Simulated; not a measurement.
# CH9BOSi2: one molecule under many settings

How do the results and run time of CH9BOSi2 respond when the settings are drawn wide?

Method: the settings change from run to run; program: unnamed code, Gaussian basis.

### 1 The molecule

The geometry comes from an earlier relaxation with PBE0-D4 in a triple-zeta def2 set; it is a stationary point, not always the lowest conformer.

SMILES `BOC([SiH3])[SiH3]`, 14 atoms, charge 0, spin multiplicity 1.

Atoms are counted from 1 here; the program's logs count them from 0.

Bond lengths: B1–O2 1.342 Å, B1–H6 1.196 Å, B1–H7 1.203 Å, O2–C3 1.436 Å, C3–Si4 1.893 Å, C3–Si5 1.893 Å, C3–H8 1.100 Å, Si4–H9 1.486 Å, Si4–H10 1.487 Å, Si4–H11 1.484 Å, Si5–H12 1.486 Å, Si5–H13 1.487 Å, Si5–H14 1.484 Å. Angles: O2–B1–H6 116.6°, O2–B1–H7 120.1°, H6–B1–H7 123.3°, B1–O2–C3 122.3°, O2–C3–Si4 108.7°, O2–C3–Si5 108.7°, O2–C3–H8 109.9°, Si4–C3–Si5 113.7°, Si4–C3–H8 107.9°, Si5–C3–H8 107.9°, C3–Si4–H9 109.4°, C3–Si4–H10 108.6°, C3–Si4–H11 110.1°, H9–Si4–H10 109.7°, H9–Si4–H11 109.5°, H10–Si4–H11 109.6°, C3–Si5–H12 109.4°, C3–Si5–H13 108.5° and more.

### 2 B2GP-PLYP/def2-mTZVP

Set apart from the defaults: high accuracy.

Contents of in.yaml:

```yaml
crystal:
  periodic: [false, false, false]
  atoms:
    - {symbol: B, position_ang: [-2.148109, 0.419727, 0.953374]}
    - {symbol: O, position_ang: [-1.268425, -0.162794, 0.124243]}
    - {symbol: C, position_ang: [0.131723, 0.156886, 0.142349]}
    - {symbol: Si, position_ang: [0.607372, 0.888617, -1.536959]}
    - {symbol: Si, position_ang: [1.103289, -1.402608, 0.595998]}
    - {symbol: H, position_ang: [-3.288926, 0.077142, 0.850533]}
    - {symbol: H, position_ang: [-1.774643, 1.241478, 1.748376]}
    - {symbol: H, position_ang: [0.332433, 0.916717, 0.912029]}
    - {symbol: H, position_ang: [-0.221580, 2.093203, -1.802756]}
    - {symbol: H, position_ang: [2.044835, 1.266854, -1.498222]}
    - {symbol: H, position_ang: [0.385746, -0.113099, -2.609830]}
    - {symbol: H, position_ang: [0.640603, -1.905507, 1.915778]}
    - {symbol: H, position_ang: [2.547291, -1.055648, 0.668929]}
    - {symbol: H, position_ang: [0.895390, -2.450170, -0.435043]}
basis:
  gaussian: {orbitals: def2-mTZVP}
hamiltonian: {xc: {name: B2GP-PLYP}}
accuracy: high
output: {forces: true}
```

Started as:

```console
> dft run in.yaml --threads 4 --pin off --events-out ev --progress --plain --max-ram 10444MiB
```

The log of the run:

```text
Functional definition: B2GP-PLYP
  name "B2GP-PLYP"
  cite "Karton, Tarnopolsky, Lamère, Schatz & Martin, J. Phys. Chem. A 112, 12868 (2008) doi:10.1021/jp801805p"
  cite "Becke, Phys. Rev. A 38, 3098 (1988) doi:10.1103/PhysRevA.38.3098"
  cite "Lee, Yang & Parr, Phys. Rev. B 37, 785 (1988) doi:10.1103/PhysRevB.37.785"
  parameter a = 0.65
  parameter c = 0.36
  exchange = (1 - a)*b88_x + a*exact_x
  correlation = (1 - c)*lyp_c + c*(mp2_os + mp2_ss)
2849 factors; integrals over basis functions are off by at most 4.8e-9 eV
mean field evaluation 1: about -19639.0170 eV, gradient 3.7e1 eV
mean field evaluation 2: about -19639.0971 eV, gradient 3.7e1 eV
mean field evaluation 4: about -19641.9798 eV, gradient 4.6e0 eV
mean field evaluation 8: about -19642.0255 eV, gradient 3.6e-1 eV
mean field evaluation 16: about -19642.0258 eV, gradient 1.3e-5 eV
mean field -19642.02580710 eV, -721.8311345676 hartree, gradient 3.8e-8 eV, S^2 0.000000; 0 other end points of the search recorded, 0 dependent functions left out
13 core orbitals not correlated: weight in the atoms' cores, before any rotation towards them, 1.000 or more for the frozen orbitals, at most 0.000 for the correlated occupied ones
reference -19642.02583415 eV, -721.8311355618 hartree; 15, 15 occupied and 105, 105 virtual orbitals, 2849 factors
second order -18.42135119 eV of doubles, -0.00000000 eV of singles
the calculation of the forces begins
Total energy: -19648.65752058 eV, -722.0748455429 hartree
Atom 0 at    -2.148109     0.419727     0.953374 Å, force    -0.330494     0.167048     0.255956 eV/Å
Atom 1 at    -1.268425    -0.162794     0.124243 Å, force    -0.212968    -0.165764    -0.128488 eV/Å
Atom 2 at     0.131723     0.156886     0.142349 Å, force     0.572228     0.206630     0.089236 eV/Å
Atom 3 at     0.607372     0.888617    -1.536959 Å, force    -0.021949     0.137418    -0.231615 eV/Å
Atom 4 at     1.103289    -1.402608     0.595998 Å, force     0.058989    -0.236610     0.116402 eV/Å
Atom 5 at    -3.288926     0.077142     0.850533 Å, force     0.208868     0.080459     0.037828 eV/Å
Atom 6 at    -1.774643     1.241478     1.748376 Å, force    -0.099333    -0.153518    -0.141569 eV/Å
Atom 7 at     0.332433     0.916717     0.912029 Å, force    -0.084823    -0.095518    -0.083042 eV/Å
Atom 8 at    -0.221580     2.093203    -1.802756 Å, force     0.084891    -0.115114     0.023442 eV/Å
Atom 9 at     2.044835     1.266854    -1.498222 Å, force    -0.136131    -0.036553    -0.007878 eV/Å
Atom 10 at     0.385746    -0.113099    -2.609830 Å, force     0.025171     0.093155     0.109352 eV/Å
Atom 11 at     0.640603    -1.905507     1.915778 Å, force     0.050055     0.047563    -0.127375 eV/Å
Atom 12 at     2.547291    -1.055648     0.668929 Å, force    -0.135929    -0.037018    -0.008134 eV/Å
Atom 13 at     0.895390    -2.450170    -0.435043 Å, force     0.021425     0.107822     0.095885 eV/Å
Dipole moment:     0.263140     0.103564     0.050119 e Å
```

It took 19 s on 4 threads of Arm Neoverse V2, shared host; peak memory 0.7 GiB.

Largest force 0.615 eV/Å, dipole 1.38 D.

### 3 wB97M-V/def2-TZVPP

Set apart from the defaults: high accuracy.

Edit in.yaml of step 2 so:

```diff
@@ -18,4 +18,4 @@
 basis:
-  gaussian: {orbitals: def2-mTZVP}
-hamiltonian: {xc: {name: B2GP-PLYP}}
+  gaussian: {orbitals: def2-TZVPP}
+hamiltonian: {xc: {name: wB97M-V}}
 accuracy: high
```

The command is unchanged.

The log of the run:

```text
Functional definition: wB97M-V
  name "wB97M-V"
  cite "Mardirossian & Head-Gordon, J. Chem. Phys. 144, 214110 (2016) doi:10.1063/1.4952647"
  cite "Becke, J. Chem. Phys. 107, 8554 (1997) doi:10.1063/1.475007"
  cite "Vydrov & Van Voorhis, J. Chem. Phys. 133, 244103 (2010) doi:10.1063/1.3521275"
  # Of w^i u^j: cxij and so on, Table III.
  parameter omega = 0.3/bohr
  parameter cx = 0.15
  parameter cx01 = 1.007
  parameter cx10 = 0.259
  parameter css00 = 0.443
  parameter css04 = -1.437
  parameter css10 = -4.535
  parameter css20 = -3.390
  parameter css43 = 4.278
  parameter cos00 = 1.000
  parameter cos10 = 1.358
  parameter cos20 = 2.924
  parameter cos21 = -8.812
  parameter cos60 = -1.390
  parameter cos61 = 9.142
  parameter b = 6.0
  parameter c = 0.01
  gx(w, u) = 1 - cx + cx01*u + cx10*w
  gss(w, u) = css00 + css04*u^4 + css10*w + css20*w^2 + css43*w^4*u^3
  gos(w, u) = cos00 + cos10*w + (cos20 + cos21*u)*w^2 + (cos60 + cos61*u)*w^6
  exchange = spin_sum(e_x_unif_sr(omega)*gx(b97_w, b97_u_x)) + cx*exact_x_sr(omega) + exact_x_lr(omega)
  correlation = spin_sum(e_c_pw_mod_same_spin*gss(b97_w, b97_u_same))
      + integral(e_c_pw_mod_opposite_spin*gos(b97_w_opposite, b97_u_opposite)) + vv10(b, c)
5425 factors; integrals over basis functions are off by at most 5.3e-8 eV
670 factors; integrals over basis functions are off by at most 1.8e-9 eV
mean field evaluation 1: about -19657.7750 eV, gradient 4.1e1 eV
mean field evaluation 2: about -19657.4429 eV, gradient 4.6e1 eV
mean field evaluation 4: about -19661.1008 eV, gradient 2.2e0 eV
mean field evaluation 8: about -19661.2269 eV, gradient 1.0e-1 eV
mean field evaluation 16: about -19661.2269 eV, gradient 4.2e-5 eV
mean field -19661.22694494 eV, -722.5367633683 hartree, gradient 2.5e-8 eV, S^2 0.000000; 0 other end points of the search recorded, 0 dependent functions left out
the calculation of the forces begins
reference -19661.22695183 eV, -722.5367636214 hartree; 28, 28 occupied and 275, 275 virtual orbitals, 5425 factors
Total energy: -19661.22695183 eV, -722.5367636214 hartree
Atom 0 at    -2.148109     0.419727     0.953374 Å, force    -0.215810     0.089523     0.146133 eV/Å
Atom 1 at    -1.268425    -0.162794     0.124243 Å, force    -0.151670    -0.111251    -0.084208 eV/Å
Atom 2 at     0.131723     0.156886     0.142349 Å, force     0.360840     0.099033     0.022764 eV/Å
Atom 3 at     0.607372     0.888617    -1.536959 Å, force     0.005880     0.062186    -0.102224 eV/Å
Atom 4 at     1.103289    -1.402608     0.595998 Å, force     0.041259    -0.100919     0.049517 eV/Å
Atom 5 at    -3.288926     0.077142     0.850533 Å, force     0.143664     0.051059     0.021421 eV/Å
Atom 6 at    -1.774643     1.241478     1.748376 Å, force    -0.030029    -0.096679    -0.096688 eV/Å
Atom 7 at     0.332433     0.916717     0.912029 Å, force    -0.018366    -0.061713    -0.062122 eV/Å
Atom 8 at    -0.221580     2.093203    -1.802756 Å, force     0.091991    -0.140284     0.032780 eV/Å
Atom 9 at     2.044835     1.266854    -1.498222 Å, force    -0.158743    -0.046696     0.001359 eV/Å
Atom 10 at     0.385746    -0.113099    -2.609830 Å, force     0.024095     0.105130     0.126769 eV/Å
Atom 11 at     0.640603    -1.905507     1.915778 Å, force     0.049184     0.059455    -0.152479 eV/Å
Atom 12 at     2.547291    -1.055648     0.668929 Å, force    -0.161704    -0.032733    -0.012417 eV/Å
Atom 13 at     0.895390    -2.450170    -0.435043 Å, force     0.019409     0.123888     0.109397 eV/Å
Dipole moment:     0.240380     0.098404     0.049869 e Å
```

It took 94 s on 4 threads of Arm Neoverse V2, shared host; peak memory 3.7 GiB.

Largest force 0.375 eV/Å, dipole 1.27 D.

### 4 CCSD/6-31G*

Edit in.yaml of step 3 so:

```diff
@@ -18,5 +18,4 @@
 basis:
-  gaussian: {orbitals: def2-TZVPP}
-hamiltonian: {xc: {name: wB97M-V}}
-accuracy: high
-output: {forces: true}
+  gaussian: {orbitals: "6-31G*"}
+hamiltonian: {xc: {name: HF}}
+correlation: {method: ccsd}
```

Same command.

The log of the run:

```text
Functional definition: HF
  name "HF"
  cite "Fock, Z. Phys. 61, 126 (1930) doi:10.1007/BF01340294"
  parent pbe
  exchange = exact_x
  correlation = 0
1030 factors; integrals over basis functions are off by at most 7.6e-4 eV
mean field evaluation 1: about -19602.8908 eV, gradient 2.8e1 eV
mean field evaluation 2: about -19602.9782 eV, gradient 2.8e1 eV
mean field evaluation 4: about -19605.4766 eV, gradient 4.6e0 eV
mean field evaluation 8: about -19605.5374 eV, gradient 1.2e-1 eV
mean field evaluation 16: about -19605.4271 eV, gradient 4.1e-1 eV
mean field -19605.53752404 eV, -720.4902148977 hartree, gradient 3.6e-6 eV, S^2 0.000000; 0 other end points of the search recorded, 0 dependent functions left out
13 core orbitals not correlated: weight in the atoms' cores, before any rotation towards them, 1.000 or more for the frozen orbitals, at most 0.000 for the correlated occupied ones
reference -19605.53752404 eV, -720.4902148977 hartree; 15, 15 occupied and 73, 73 virtual orbitals, 1030 factors
second order -14.77729708 eV of doubles, -0.00000000 eV of singles
cycle   1  -15.72350806 eV  change   -9.5e-1 eV  update   1.1e-1
cycle   2  -16.32872536 eV  change   -6.1e-1 eV  update   3.7e-2
cycle   3  -16.47371666 eV  change   -1.4e-1 eV  update   2.0e-2
cycle   4  -16.46463846 eV  change    9.1e-3 eV  update   5.6e-3
cycle   5  -16.46442898 eV  change    2.1e-4 eV  update   2.2e-3
cycle   6  -16.46440955 eV  change    1.9e-5 eV  update   7.7e-4
cycle   7  -16.46413837 eV  change    2.7e-4 eV  update   2.4e-4
cycle   8  -16.46419143 eV  change   -5.3e-5 eV  update   8.2e-5
cycle   9  -16.46423310 eV  change   -4.2e-5 eV  update   2.1e-5
cycle  10  -16.46422708 eV  change    6.0e-6 eV  update   7.1e-6
Total energy: -19622.00175111 eV, -721.0952640829 hartree
```

Run time: 2.2 s. Hardware: 4 threads of Arm Neoverse V2, shared host.

T1 0.016.

### 5 SPW92/def2-mTZVPP

Set apart from the defaults: multiplicity 3, atoms shaken by 0.08 Å, finite nuclei.

Contents of in.yaml:

```yaml
crystal:
  periodic: [false, false, false]
  atoms:
    - {symbol: B, position_ang: [-2.155335, 0.435312, 1.032160]}
    - {symbol: O, position_ang: [-1.343288, -0.177456, 0.198896]}
    - {symbol: C, position_ang: [0.150532, 0.201201, 0.135038]}
    - {symbol: Si, position_ang: [0.640465, 0.771733, -1.553765]}
    - {symbol: Si, position_ang: [1.086823, -1.450213, 0.609823]}
    - {symbol: H, position_ang: [-3.235123, 0.108816, 0.855117]}
    - {symbol: H, position_ang: [-1.733171, 1.146955, 1.712967]}
    - {symbol: H, position_ang: [0.181604, 0.843239, 0.790041]}
    - {symbol: H, position_ang: [-0.244414, 2.078041, -1.717039]}
    - {symbol: H, position_ang: [2.161245, 1.343674, -1.382855]}
    - {symbol: H, position_ang: [0.357516, -0.030006, -2.667151]}
    - {symbol: H, position_ang: [0.677606, -1.996467, 1.924927]}
    - {symbol: H, position_ang: [2.462112, -1.083411, 0.817076]}
    - {symbol: H, position_ang: [1.112915, -2.410363, -0.436454]}
basis:
  gaussian: {orbitals: def2-mTZVPP, nuclear_model: gaussian}
magnetization: {spin_polarized: true, initial_magnetization: 2}
hamiltonian: {xc: {name: SPW92}}
output: {forces: true}
```

Same command.

The log of the run:

```text
Functional definition: SPW92
  name "SPW92"
  cite "Dirac, Proc. Camb. Phil. Soc. 26, 376 (1930) doi:10.1017/S0305004100016108"
  cite "Slater, Phys. Rev. 81, 385 (1951) doi:10.1103/PhysRev.81.385"
  cite "Perdew & Wang, Phys. Rev. B 45, 13244 (1992) doi:10.1103/PhysRevB.45.13244"
  exchange = slater_x
  correlation = pw_c
1519 factors; their error is unknown
mean field evaluation 1: about -19538.4254 eV, gradient 6.2e1 eV
mean field evaluation 2: about -19168.5068 eV, gradient 2.0e2 eV
mean field evaluation 4: about -19535.4986 eV, gradient 6.5e1 eV
mean field evaluation 8: about -19558.7208 eV, gradient 6.0e0 eV
mean field evaluation 16: about -19559.0815 eV, gradient 4.9e-2 eV
mean field evaluation 32: about -19559.0568 eV, gradient 2.6e-5 eV
mean field evaluation 64: about -19559.0063 eV, gradient 1.0e0 eV
mean field evaluation 96: about -19558.8220 eV, gradient 6.2e-1 eV
mean field -19559.05676528 eV, -718.7820785194 hartree, gradient 3.5e-6 eV, S^2 2.001694; 10 other end points of the search recorded, 0 dependent functions left out
the calculation of the forces begins
reference -19559.05681951 eV, -718.7820805119 hartree; 29, 27 occupied and 132, 134 virtual orbitals, 1519 factors
Total energy: -19559.05681951 eV, -718.7820805119 hartree
Atom 0 at    -2.155335     0.435312     1.032160 Å, force    -1.338040    -1.393559    -1.318818 eV/Å
Atom 1 at    -1.343288    -0.177456     0.198896 Å, force     4.128149    -2.304826    -1.402554 eV/Å
Atom 2 at     0.150532     0.201201     0.135038 Å, force    -2.304284    -8.216022    -7.333245 eV/Å
Atom 3 at     0.640465     0.771733    -1.553765 Å, force     1.178167     3.593043     1.392530 eV/Å
Atom 4 at     1.086823    -1.450213     0.609823 Å, force    -0.862150     1.147431     1.043627 eV/Å
Atom 5 at    -3.235123     0.108816     0.855117 Å, force    -2.561249     0.334208    -0.341051 eV/Å
Atom 6 at    -1.733171     1.146955     1.712967 Å, force     1.305922     2.882092     3.608432 eV/Å
Atom 7 at     0.181604     0.843239     0.790041 Å, force     0.991714     7.434761     7.070618 eV/Å
Atom 8 at    -0.244414     2.078041    -1.717039 Å, force     0.599561    -0.858533     0.095876 eV/Å
Atom 9 at     2.161245     1.343674    -1.382855 Å, force    -1.428876    -0.746622    -0.464355 eV/Å
Atom 10 at     0.357516    -0.030006    -2.667151 Å, force    -0.100374    -1.419405    -1.279189 eV/Å
Atom 11 at     0.677606    -1.996467     1.924927 Å, force    -0.382735    -0.154583     0.028799 eV/Å
Atom 12 at     2.462112    -1.083411     0.817076 Å, force     1.114669     0.596701     0.035053 eV/Å
Atom 13 at     1.112915    -2.410363    -0.436454 Å, force    -0.340475    -0.894689    -1.135724 eV/Å
Dipole moment:     0.654900    -0.159596    -0.278463 e Å
```

Wall time 7 s (4 threads of Arm Neoverse V2, shared host).

Largest force 11.251 eV/Å, dipole 3.50 D, ⟨S²⟩ 2.002.

### 6 B97M-V/6-31++G**

Set apart from the defaults: coordinates scaled by 1.05.

Contents of in.yaml:

```yaml
crystal:
  periodic: [false, false, false]
  atoms:
    - {symbol: B, position_ang: [-2.255514, 0.440714, 1.001043]}
    - {symbol: O, position_ang: [-1.331846, -0.170933, 0.130455]}
    - {symbol: C, position_ang: [0.138309, 0.164731, 0.149467]}
    - {symbol: Si, position_ang: [0.637740, 0.933048, -1.613806]}
    - {symbol: Si, position_ang: [1.158454, -1.472739, 0.625798]}
    - {symbol: H, position_ang: [-3.453373, 0.080999, 0.893060]}
    - {symbol: H, position_ang: [-1.863375, 1.303552, 1.835795]}
    - {symbol: H, position_ang: [0.349055, 0.962553, 0.957630]}
    - {symbol: H, position_ang: [-0.232659, 2.197863, -1.892894]}
    - {symbol: H, position_ang: [2.147077, 1.330197, -1.573133]}
    - {symbol: H, position_ang: [0.405034, -0.118754, -2.740322]}
    - {symbol: H, position_ang: [0.672633, -2.000782, 2.011567]}
    - {symbol: H, position_ang: [2.674655, -1.108430, 0.702376]}
    - {symbol: H, position_ang: [0.940160, -2.572678, -0.456795]}
basis:
  gaussian: {orbitals: "6-31++G**"}
hamiltonian: {xc: {name: B97M-V}}
```

The command is unchanged.

The log of the run:

```text
Functional definition: B97M-V
  name "B97M-V"
  cite "Mardirossian & Head-Gordon, J. Chem. Phys. 142, 074111 (2015) doi:10.1063/1.4907719"
  cite "Becke, J. Chem. Phys. 107, 8554 (1997) doi:10.1063/1.475007"
  cite "Vydrov & Van Voorhis, J. Chem. Phys. 133, 244103 (2010) doi:10.1063/1.3521275"
  # Of w^i u^j: cxij and so on, Table III.
  parameter cx00 = 1.000
  parameter cx01 = 1.308
  parameter cx02 = 1.901
  parameter cx10 = 0.416
  parameter cx11 = 3.070
  parameter css00 = 1.000
  parameter css02 = -1.855
  parameter css10 = -5.668
  parameter css32 = -20.497
  parameter css42 = -20.364
  parameter cos00 = 1.000
  parameter cos01 = 1.573
  parameter cos03 = -6.298
  parameter cos10 = 2.535
  parameter cos32 = -6.427
  parameter b = 6.0
  parameter c = 0.01
  gx(w, u) = cx00 + cx01*u + cx02*u^2 + (cx10 + cx11*u)*w
  gss(w, u) = css00 + css02*u^2 + css10*w + (css32*w^3 + css42*w^4)*u^2
  gos(w, u) = cos00 + cos01*u + cos03*u^3 + cos10*w + cos32*w^3*u^2
  exchange = spin_sum(e_x_unif_s*gx(b97_w, b97_u_x))
  correlation = spin_sum(e_c_pw_mod_same_spin*gss(b97_w, b97_u_same))
      + integral(e_c_pw_mod_opposite_spin*gos(b97_w_opposite, b97_u_opposite)) + vv10(b, c)
1553 factors; their error is unknown
mean field evaluation 1: about -19650.3672 eV, gradient 5.1e1 eV
mean field evaluation 2: about -19623.3060 eV, gradient 1.2e2 eV
mean field evaluation 4: about -19656.4652 eV, gradient 1.0e1 eV
mean field evaluation 8: about -19656.6274 eV, gradient 2.9e-1 eV
mean field evaluation 16: about -19656.6275 eV, gradient 1.2e-5 eV
mean field -19656.62754233 eV, -722.3677384401 hartree, gradient 1.2e-5 eV, S^2 0.000000; 0 other end points of the search recorded, 0 dependent functions left out
reference -19656.62771588 eV, -722.3677448180 hartree; 28, 28 occupied and 129, 129 virtual orbitals, 1553 factors
Total energy: -19656.62771588 eV, -722.3677448180 hartree
```

Wall time 7.5 s (4 threads of Arm Neoverse V2, shared host).

### 7 SVWN5/pcseg-2

This run has atoms shaken by 0.03 Å, the search for lower states set to light.

Contents of in.yaml:

```yaml
crystal:
  periodic: [false, false, false]
  atoms:
    - {symbol: B, position_ang: [-2.180267, 0.448690, 0.899869]}
    - {symbol: O, position_ang: [-1.281823, -0.179987, 0.106894]}
    - {symbol: C, position_ang: [0.160741, 0.163077, 0.132628]}
    - {symbol: Si, position_ang: [0.621192, 0.886063, -1.558048]}
    - {symbol: Si, position_ang: [1.071382, -1.401222, 0.623997]}
    - {symbol: H, position_ang: [-3.349869, 0.037311, 0.828757]}
    - {symbol: H, position_ang: [-1.804833, 1.245371, 1.714400]}
    - {symbol: H, position_ang: [0.338527, 0.884572, 0.927873]}
    - {symbol: H, position_ang: [-0.188990, 2.099397, -1.758084]}
    - {symbol: H, position_ang: [2.079802, 1.293447, -1.434522]}
    - {symbol: H, position_ang: [0.363915, -0.122141, -2.632429]}
    - {symbol: H, position_ang: [0.655767, -1.872031, 1.880032]}
    - {symbol: H, position_ang: [2.526543, -1.108589, 0.730540]}
    - {symbol: H, position_ang: [0.924329, -2.443659, -0.435376]}
basis:
  gaussian: {orbitals: pcseg-2}
hamiltonian: {xc: {name: SVWN5}}
scf: {lower_state_search: light}
```

Launched as before.

The log of the run:

```text
Functional definition: SVWN5
  name "SVWN5"
  cite "Dirac, Proc. Camb. Phil. Soc. 26, 376 (1930) doi:10.1017/S0305004100016108"
  cite "Slater, Phys. Rev. 81, 385 (1951) doi:10.1103/PhysRev.81.385"
  cite "Vosko, Wilk & Nusair, Can. J. Phys. 58, 1200 (1980) doi:10.1139/p80-159"
  exchange = slater_x
  correlation = vwn5_c
1476 factors; their error is unknown
mean field evaluation 1: about -19558.5508 eV, gradient 6.2e1 eV
mean field evaluation 2: about -19523.9012 eV, gradient 1.4e2 eV
mean field evaluation 4: about -19567.2630 eV, gradient 1.5e1 eV
mean field evaluation 8: about -19567.7151 eV, gradient 2.7e-1 eV
mean field evaluation 16: about -19567.6325 eV, gradient 2.7e-4 eV
mean field -19567.63247724 eV, -719.0972301209 hartree, gradient 4.0e-5 eV, S^2 0.000000; 0 other end points of the search recorded, 0 dependent functions left out
reference -19567.63254746 eV, -719.0972327015 hartree; 28, 28 occupied and 256, 256 virtual orbitals, 1476 factors
Total energy: -19567.63254746 eV, -719.0972327015 hartree
```

Wall time 1.4 s (4 threads of Arm Neoverse V2, shared host).

(Continued in part 2 of 2.)
